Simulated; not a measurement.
**GeH₃ (doublet): correlated methods under varied settings at a displaced geometry (v1)**

What do other methods and options give for GeH₃ (doublet) at this geometry, and how long do they take?

Method: the settings change from run to run; program: unnamed code, Gaussian basis.

26 further runs of the same task are left out: 1 for a mislabelled method, 2 for a known fault of the program, 6 that didn't finish, 17 set aside as unsound or not needed.

## Step 1: The geometry

The geometry is a PBE0/def2-TZVP stationary point (not a proven minimum) with its atoms shifted at random (size 0.040 Å). No spin-orbit coupling is included. The filled d shell of Ge may be among the frozen orbitals whatever the setting's name suggests; the logs give the count.

4 atoms, charge 0, spin multiplicity 2.

Atoms are counted from 1 here; the program's logs count them from 0.

Bond lengths: Ge1–H2 1.535 Å, Ge1–H3 1.537 Å, Ge1–H4 1.575 Å. Angles: H2–Ge1–H3 110.7°, H2–Ge1–H4 112.7°, H3–Ge1–H4 113.5°.

## Step 2: BCCD/cc-pVDZ

Input file in.yaml:

```yaml
crystal:
  periodic: [false, false, false]
  atoms:
    - {symbol: Ge, position_ang: [0.000158, -0.000101, -0.017546]}
    - {symbol: H, position_ang: [1.464297, 0.000648, 0.442604]}
    - {symbol: H, position_ang: [-0.701030, 1.304162, 0.395821]}
    - {symbol: H, position_ang: [-0.774672, -1.297524, 0.426057]}
basis:
  gaussian: {orbitals: cc-pVDZ}
magnetization: {spin_polarized: true, initial_magnetization: 1}
hamiltonian: {xc: {name: r2SCAN}}
correlation: {method: bccd, electrons: outside_noble_gas}
output: {forces: true}
```

Launch:

```sh
> dft run in.yaml --threads 1 --pin off --events-out ev --progress --plain --max-ram 2393MiB
```

Output, cut to the lines that bear on the results:

```text
Functional definition: r2SCAN
  name "r2SCAN"
  cite "Furness, Kaplan, Ning, Perdew & Sun, J. Phys. Chem. Lett. 11, 8208 (2020) doi:10.1021/acs.jpclett.0c02405"
  cite "Furness, Kaplan, Ning, Perdew & Sun, J. Phys. Chem. Lett. 11, 9248 (2020) doi:10.1021/acs.jpclett.0c03077"
  parent r2scan
[...]
455 factors; integrals over basis functions are off by at most 1.0e-3 eV
[...]
mean field -56564.28556618 eV, -2078.6991539074 hartree, gradient 9.6e-7 eV, S^2 0.753320; 0 other end points of the search recorded, 0 dependent functions left out
14 core orbitals not correlated: weight in the atoms' cores, before any rotation towards them, 0.999 or more for the frozen orbitals, at most 0.000 for the correlated occupied ones
reference -56518.53295025 eV, -2077.0177762841 hartree; 4, 3 occupied and 24, 25 virtual orbitals, 455 factors
second order -2.59498131 eV of doubles, -0.16968460 eV of singles
cycle   1  -3.22699183 eV  change   -4.7e-1 eV  update   4.7e-2
[...]
cycle  10  -3.39090923 eV  change   -1.5e-6 eV  update   2.1e-6
[...]
Total energy: -56521.92385948 eV, -2077.1423899000 hartree
Atom 0 at     0.000158    -0.000101    -0.017546 Å, force    -0.271215    -0.436930    -0.158952 eV/Å
Atom 1 at     1.464297     0.000648     0.442604 Å, force     0.157917    -0.057531     0.108306 eV/Å
Atom 2 at    -0.701030     1.304162     0.395821 Å, force    -0.121553     0.057533     0.098690 eV/Å
Atom 3 at    -0.774672    -1.297524     0.426057 Å, force     0.234851     0.436929    -0.048044 eV/Å
Dipole moment:     0.000791     0.004230    -0.011987 e Å
```

Run time: 3.7 s. Hardware: 1 thread of Intel Xeon Platinum 8488C, shared host.

From the report: ⟨S²⟩ of the determinant 0.753 (pure doublet: 0.75); correlation -3.3909 eV; largest double amplitude 0.05.

## Step 3: BCCD(T) on ROHF/6-31G

Input file in.yaml:

```yaml
crystal:
  periodic: [false, false, false]
  atoms:
    - {symbol: Ge, position_ang: [0.000158, -0.000101, -0.017546]}
    - {symbol: H, position_ang: [1.464297, 0.000648, 0.442604]}
    - {symbol: H, position_ang: [-0.701030, 1.304162, 0.395821]}
    - {symbol: H, position_ang: [-0.774672, -1.297524, 0.426057]}
basis:
  gaussian: {orbitals: 6-31G}
magnetization: {spin_polarized: false, initial_magnetization: 1}
correlation: {method: bccd_t, electrons: outside_noble_gas, diis_vectors: 1}
scf: {lower_state_search: off}
```

Launched as before.

Output, cut to the lines that bear on the results:

```text
Functional definition: HF
  name "HF"
  cite "Fock, Z. Phys. 61, 126 (1930) doi:10.1007/BF01340294"
  parent pbe
[...]
346 factors; integrals over basis functions are off by at most 5.2e-4 eV
[...]
mean field -56510.14523102 eV, -2076.7095332879 hartree, gradient 1.8e-6 eV, S^2 0.750000; 0 other end points of the search recorded, 0 dependent functions left out
14 core orbitals not correlated: weight in the atoms' cores, before any rotation towards them, 0.998 or more for the frozen orbitals, at most 0.001 for the correlated occupied ones
reference -56510.14523102 eV, -2076.7095332879 hartree; 4, 3 occupied and 17, 18 virtual orbitals, 346 factors
second order -1.35269979 eV of doubles, -0.01280092 eV of singles
cycle   1  -1.72754018 eV  change   -3.6e-1 eV  update   5.2e-2
[...]
cycle  12  -1.91236964 eV  change   -7.8e-7 eV  update   5.1e-6
perturbative correction -0.02477900 eV, -0.0009106115 hartree
Total energy: -56512.08237966 eV, -2076.7807221873 hartree
Checks for a lower state left out: stability, starts, cluster_reference, orbital_swaps, neighbouring_geometries, increment
```

It took 0.42 s on 1 thread of Intel Xeon Platinum 8488C, shared host.

From the report: correlation -1.9371 eV; largest double amplitude 0.03.

## Step 4: NEVPT2(1,2)/6-31G*

in.yaml, as its differences from that of step 3:

```diff
@@ -8,5 +8,5 @@
 basis:
-  gaussian: {orbitals: 6-31G}
+  gaussian: {orbitals: "6-31G*"}
 magnetization: {spin_polarized: false, initial_magnetization: 1}
-correlation: {method: bccd_t, electrons: outside_noble_gas, diis_vectors: 1}
-scf: {lower_state_search: off}
+correlation: {method: sc_nevpt2, electrons: outside_noble_gas, active_space: {window: {electrons: 1, orbitals: 2}}}
+accuracy: high
```

Same command.

Output:

```text
Functional definition: HF
  name "HF"
  cite "Fock, Z. Phys. 61, 126 (1930) doi:10.1007/BF01340294"
  parent pbe
  exchange = exact_x
  correlation = 0
729 factors; integrals over basis functions are off by at most 3.0e-9 eV
mean field evaluation 1: about -56511.3223 eV, gradient 8.0e0 eV
mean field evaluation 2: about -56511.3397 eV, gradient 8.0e0 eV
mean field evaluation 4: about -56511.8066 eV, gradient 1.6e0 eV
mean field evaluation 8: about -56511.8123 eV, gradient 5.4e-4 eV
mean field -56511.81227260 eV, -2076.7707959360 hartree, gradient 8.8e-8 eV, S^2 0.750000; 0 other end points of the search recorded, 0 dependent functions left out
reference -56511.81227260 eV, -2076.7707959360 hartree; 18, 17 occupied and 23, 24 virtual orbitals, 729 factors
state -56511.81227260 eV, -2076.7707959360 hartree
state -56511.81227260 eV, -2076.7707959360 hartree; corrected -56513.75045398 eV, -2076.8420227878 hartree
WARN: 1 active orbitals are nearly empty or full. The corrections depend on them more than the energy does, and are more stable in an active space without them
Total energy: -56513.75045398 eV, -2076.8420227878 hartree
```

Run time: 1.3 s. Hardware: 1 thread of Intel Xeon Platinum 8488C, shared host.

From the report: 2 determinants; active occupations 1.00, 0.00. The report marks this result as in doubt.

## Step 5: CCSDT(Q) on UHF/6-31G

Input file in.yaml:

```yaml
crystal:
  periodic: [false, false, false]
  atoms:
    - {symbol: Ge, position_ang: [0.000158, -0.000101, -0.017546]}
    - {symbol: H, position_ang: [1.464297, 0.000648, 0.442604]}
    - {symbol: H, position_ang: [-0.701030, 1.304162, 0.395821]}
    - {symbol: H, position_ang: [-0.774672, -1.297524, 0.426057]}
basis:
  gaussian: {orbitals: 6-31G}
magnetization: {spin_polarized: true, initial_magnetization: 1}
hamiltonian: {pseudopotentials: {relativity: scalar}}
correlation: {method: ccsdt_q, electrons: valence}
```

The command is unchanged.

Output, cut to the lines that bear on the results:

```text
Functional definition: HF
  name "HF"
  cite "Fock, Z. Phys. 61, 126 (1930) doi:10.1007/BF01340294"
  parent pbe
[...]
598 factors; integrals over basis functions are off by at most 4.2e-8 eV
[...]
mean field -56982.84871988 eV, -2094.0810660934 hartree, gradient 1.1e-6 eV, S^2 0.753853; 0 other end points of the search recorded, 0 dependent functions left out
9 core orbitals not correlated: weight in the atoms' cores, before any rotation towards them, 1.000 or more for the frozen orbitals, at most 0.000 for the correlated occupied ones
reference -56982.84871988 eV, -2094.0810660934 hartree; 9, 8 occupied and 17, 18 virtual orbitals, 598 factors
second order -5.64587311 eV of doubles, -0.00000000 eV of singles
cycle   1  -5.56165368 eV  change    8.4e-2 eV  update   5.9e-2
[...]
cycle  13  -5.90108344 eV  change    4.1e-7 eV  update   1.1e-6
perturbative correction -0.00023320 eV, -0.0000085699 hartree
Total energy: -56988.75003651 eV, -2094.2979354796 hartree
Relativity: scalar
```

It took 9 s on 1 thread of Intel Xeon Platinum 8488C, shared host; peak memory 0.29 GiB.

From the report: ⟨S²⟩ of the determinant 0.754 (pure doublet: 0.75); correlation -5.9013 eV; T1 0.007; largest double amplitude 0.04.

## Step 6: HF/cc-pVDZ

in.yaml, as its differences from that of step 5:

```diff
@@ -8,5 +8,5 @@
 basis:
-  gaussian: {orbitals: 6-31G}
+  gaussian: {orbitals: cc-pVDZ}
 magnetization: {spin_polarized: true, initial_magnetization: 1}
-hamiltonian: {pseudopotentials: {relativity: scalar}}
-correlation: {method: ccsdt_q, electrons: valence}
+hamiltonian: {xc: hf}
+output: {orbitals: {seedname: orbitals}}
```

Launched as before.

Output:

```text
Functional definition: HF
  name "HF"
  cite "Fock, Z. Phys. 61, 126 (1930) doi:10.1007/BF01340294"
  parent pbe
  exchange = exact_x
  correlation = 0
455 factors; integrals over basis functions are off by at most 1.0e-3 eV
mean field evaluation 1: about -56518.4321 eV, gradient 6.4e0 eV
mean field evaluation 2: about -56518.4338 eV, gradient 6.4e0 eV
mean field evaluation 4: about -56518.9580 eV, gradient 5.4e-1 eV
mean field evaluation 8: about -56518.9641 eV, gradient 3.5e-3 eV
mean field -56518.96414589 eV, -2077.0336224315 hartree, gradient 1.6e-5 eV, S^2 0.754344; 0 other end points of the search recorded, 0 dependent functions left out
reference -56518.96414589 eV, -2077.0336224315 hartree; 18, 17 occupied and 24, 25 virtual orbitals, 455 factors
Total energy: -56518.96414589 eV, -2077.0336224315 hartree
```

Run time: 0.39 s. Hardware: 1 thread of Intel Xeon Platinum 8488C, shared host.

From the report: ⟨S²⟩ of the determinant 0.754 (pure doublet: 0.75).

## Step 7: MRCISD+Q(relaxed)(11,6)/6-31G

Input file in.yaml:

```yaml
crystal:
  periodic: [false, false, false]
  atoms:
    - {symbol: Ge, position_ang: [0.000158, -0.000101, -0.017546]}
    - {symbol: H, position_ang: [1.464297, 0.000648, 0.442604]}
    - {symbol: H, position_ang: [-0.701030, 1.304162, 0.395821]}
    - {symbol: H, position_ang: [-0.774672, -1.297524, 0.426057]}
basis:
  gaussian: {orbitals: 6-31G, fitting: {mean_field: def2-universal-jkfit}}
magnetization: {spin_polarized: false, initial_magnetization: 1}
correlation: {method: fic_mrcisd_q_relaxed, electrons: valence, active_space: {window: {electrons: 11, orbitals: 6}, states: [{multiplicity: 2, weights: [1, 0.5, 1]}], root: 0}}
accuracy: high
```

The command is unchanged.

Output, cut to the lines that bear on the results:

```text
Functional definition: HF
  name "HF"
  cite "Fock, Z. Phys. 61, 126 (1930) doi:10.1007/BF01340294"
  parent pbe
[...]
320 factors; integrals over basis functions are off by at most 9.2e-2 eV
[...]
mean field -56510.14336190 eV, -2076.7094645989 hartree, gradient 2.4e-8 eV, S^2 0.750000; 0 other end points of the search recorded, 0 dependent functions left out
reference -56510.14336190 eV, -2076.7094645989 hartree; 18, 17 occupied and 17, 18 virtual orbitals, 320 factors
state -56510.05945944 eV, -2076.7063812404 hartree
state -56503.87152547 eV, -2076.4789788614 hartree
state -56503.84330994 eV, -2076.4779419599 hartree
contracted CI cycle   1: correlation 0.00000000 eV, 0.0000000000 hartree, residual 3.45e1 eV
contracted CI cycle   2: correlation -5.26213602 eV, -0.1933799320 hartree, residual 5.17e0 eV
contracted CI cycle   3: correlation -5.53614706 eV, -0.2034496518 hartree, residual 1.41e0 eV
[...]
contracted CI cycle  17: correlation -6.03544685 eV, -0.2217985807 hartree, residual 6.40e-5 eV
contracted CI cycle  18: correlation -6.03544685 eV, -0.2217985807 hartree, residual 1.80e-5 eV
contracted CI cycle  19: correlation -6.03544685 eV, -0.2217985807 hartree, residual 5.92e-6 eV
contracted CI cycle  20: correlation -6.03544685 eV, -0.2217985807 hartree, residual 4.21e-6 eV
contracted CI cycle  21: correlation -6.03544685 eV, -0.2217985807 hartree, residual 4.20e-6 eV
contracted CI cycle  22: correlation -6.03544685 eV, -0.2217985807 hartree, residual 1.52e-6 eV
state -56503.84330994 eV, -2076.4779419599 hartree; corrected -56510.41180357 eV, -2076.7193296485 hartree
an earlier search ended where averaged states of different weights were degenerate, so these states were given the mean of their weights and the orbitals were optimised with it; in the result, neighbours among these states lie up to 2.8e-2 eV apart
WARN: 3 active orbitals are nearly empty or full. The corrections depend on them more than the energy does, and are more stable in an active space without them
Total energy: -56515.93975205 eV, -2076.9224780080 hartree
```

Run time: 2.9 s. Hardware: 1 thread of Intel Xeon Platinum 8488C, shared host.

From the report: 6 determinants; active occupations (of the averaged states) 2.00, 2.00, 2.00, 1.70, 1.70, 1.60. The report marks this result as in doubt.

## Step 8: NEVPT2(7,5)/6-31G

Input file in.yaml:

```yaml
crystal:
  periodic: [false, false, false]
  atoms:
    - {symbol: Ge, position_ang: [0.000158, -0.000101, -0.017546]}
    - {symbol: H, position_ang: [1.464297, 0.000648, 0.442604]}
    - {symbol: H, position_ang: [-0.701030, 1.304162, 0.395821]}
    - {symbol: H, position_ang: [-0.774672, -1.297524, 0.426057]}
basis:
  gaussian: {orbitals: 6-31G}
magnetization: {spin_polarized: false, initial_magnetization: 1}
correlation: {method: sc_nevpt2, electrons: outside_noble_gas, active_space: {window: {electrons: 7, orbitals: 5}}}
scf: {lower_state_search: off}
```

The command is unchanged.

Output, cut to the lines that bear on the results:

```text
Functional definition: HF
  name "HF"
  cite "Fock, Z. Phys. 61, 126 (1930) doi:10.1007/BF01340294"
  parent pbe
[...]
346 factors; integrals over basis functions are off by at most 5.2e-4 eV
[...]
mean field -56510.14523102 eV, -2076.7095332879 hartree, gradient 1.8e-6 eV, S^2 0.750000; 0 other end points of the search recorded, 0 dependent functions left out
reference -56510.14523102 eV, -2076.7095332879 hartree; 18, 17 occupied and 17, 18 virtual orbitals, 346 factors
state -56510.58370784 eV, -2076.7256470139 hartree
state -56510.58370784 eV, -2076.7256470139 hartree; corrected -56511.48529949 eV, -2076.7587798957 hartree
Total energy: -56511.48529949 eV, -2076.7587798957 hartree
Checks for a lower state left out: stability, starts, cluster_reference, orbital_swaps, neighbouring_geometries, increment
```

It took 0.42 s on 1 thread of Intel Xeon Platinum 8488C, shared host.

From the report: 50 determinants; active occupations 2.00, 2.00, 1.97, 1.00, 0.03.

## Step 9: HF/6-31G*

Input file in.yaml:

```yaml
crystal:
  periodic: [false, false, false]
  atoms:
    - {symbol: Ge, position_ang: [0.000158, -0.000101, -0.017546]}
    - {symbol: H, position_ang: [1.464297, 0.000648, 0.442604]}
    - {symbol: H, position_ang: [-0.701030, 1.304162, 0.395821]}
    - {symbol: H, position_ang: [-0.774672, -1.297524, 0.426057]}
basis:
  gaussian: {orbitals: "6-31G*"}
magnetization: {spin_polarized: true, initial_magnetization: 1}
hamiltonian: {xc: hf}
output: {forces: true, orbitals: {seedname: orbitals}}
```

Launched as before.

Output, cut to the lines that bear on the results:

```text
Functional definition: HF
  name "HF"
  cite "Fock, Z. Phys. 61, 126 (1930) doi:10.1007/BF01340294"
  parent pbe
[...]
406 factors; integrals over basis functions are off by at most 3.7e-4 eV
[...]
mean field -56511.85370076 eV, -2076.7723183928 hartree, gradient 2.8e-5 eV, S^2 0.754376; 0 other end points of the search recorded, 0 dependent functions left out
[...]
reference -56511.85370076 eV, -2076.7723183928 hartree; 18, 17 occupied and 23, 24 virtual orbitals, 406 factors
Total energy: -56511.85370076 eV, -2076.7723183928 hartree
Atom 0 at     0.000158    -0.000101    -0.017546 Å, force    -0.271104    -0.443118    -0.154711 eV/Å
Atom 1 at     1.464297     0.000648     0.442604 Å, force     0.026993    -0.064639     0.105058 eV/Å
Atom 2 at    -0.701030     1.304162     0.395821 Å, force    -0.067710    -0.065020     0.100630 eV/Å
Atom 3 at    -0.774672    -1.297524     0.426057 Å, force     0.311821     0.572777    -0.050977 eV/Å
Dipole moment:     0.001801     0.006429    -0.000369 e Å
```

Run time: 0.51 s. Hardware: 1 thread of Intel Xeon Platinum 8488C, shared host.

From the report: ⟨S²⟩ of the determinant 0.754 (pure doublet: 0.75).

## Step 10: CASSCF(5,6)/6-31G

in.yaml, as its differences from that of step 9:

```diff
@@ -8,5 +8,5 @@
 basis:
-  gaussian: {orbitals: "6-31G*"}
-magnetization: {spin_polarized: true, initial_magnetization: 1}
-hamiltonian: {xc: hf}
-output: {forces: true, orbitals: {seedname: orbitals}}
+  gaussian: {orbitals: 6-31G}
+magnetization: {spin_polarized: false, initial_magnetization: 1}
+correlation: {active_space: {window: {electrons: 5, orbitals: 6}, states: [{multiplicity: 2, weights: [1, 1]}]}}
+output: {forces: true}
```

Same command.

Output, cut to the lines that bear on the results:

```text
Functional definition: HF
  name "HF"
  cite "Fock, Z. Phys. 61, 126 (1930) doi:10.1007/BF01340294"
  parent pbe
[...]
598 factors; integrals over basis functions are off by at most 4.2e-8 eV
[...]
mean field -56510.14556197 eV, -2076.7095454500 hartree, gradient 3.5e-6 eV, S^2 0.750000; 0 other end points of the search recorded, 0 dependent functions left out
reference -56510.14556197 eV, -2076.7095454500 hartree; 18, 17 occupied and 17, 18 virtual orbitals, 598 factors
state -56511.03987877 eV, -2076.7424109862 hartree
state -56505.42209362 eV, -2076.5359611899 hartree
[...]
Total energy: -56508.23098620 eV, -2076.6391860880 hartree
Atom 0 at     0.000158    -0.000101    -0.017546 Å, force    -1.017625     1.399092    -2.823233 eV/Å
Atom 1 at     1.464297     0.000648     0.442604 Å, force     1.180864    -0.461320     1.169030 eV/Å
Atom 2 at    -0.701030     1.304162     0.395821 Å, force    -0.065075    -0.106015     0.584335 eV/Å
Atom 3 at    -0.774672    -1.297524     0.426057 Å, force    -0.098165    -0.831758     1.069868 eV/Å
Dipole moment:     0.062519    -0.138906     0.265276 e Å
```

Wall time 4.1 s (1 thread of Intel Xeon Platinum 8488C, shared host).

From the report: 300 determinants; active occupations (of the averaged states) 1.96, 1.48, 1.48, 0.05, 0.03, 0.01.

## Step 11: All runs side by side

 † marks a result that the program doubts.

| level | correlated | functions | energy (eV) | time |
| --- | --- | --- | --- | --- |
| BCCD/cc-pVDZ (on r2SCAN orbitals) | outside noble gas | 42 | -56521.9239 | 3.7 s |
| BCCD(T) on ROHF/6-31G | outside noble gas | 35 | -56512.0824 | 0.42 s |
| NEVPT2(1,2)/6-31G* † | outside noble gas | 41 | -56513.7505 | 1.3 s |
| CCSDT(Q) on UHF/6-31G (relativity set) | valence | 35 | -56988.7500 | 9 s |
| HF/cc-pVDZ |  | 42 | -56518.9641 | 0.39 s |
| MRCISD+Q(relaxed)(11,6)/6-31G (lowest root of an average) † | valence | 35 | -56515.9398 | 2.9 s |
| NEVPT2(7,5)/6-31G | outside noble gas | 35 | -56511.4853 | 0.42 s |
| HF/6-31G* |  | 41 | -56511.8537 | 0.51 s |
| CASSCF(5,6)/6-31G (mean of several states) |  | 35 | -56508.2310 | 4.1 s |

## Step 12: Results

| quantity | value |
| --- | --- |
| runs | 9 |
| quickest | HF/cc-pVDZ, 0.39 s |
| slowest | CCSDT(Q) on UHF/6-31G (relativity set), 9 s |

**Reading.** Total energies in different bases, with other cores or another treatment of relativity can't be set against each other. CCSDT(Q) on UHF/6-31G (relativity set) took 23 times as long as HF/cc-pVDZ; the jobs differ in more than the method.
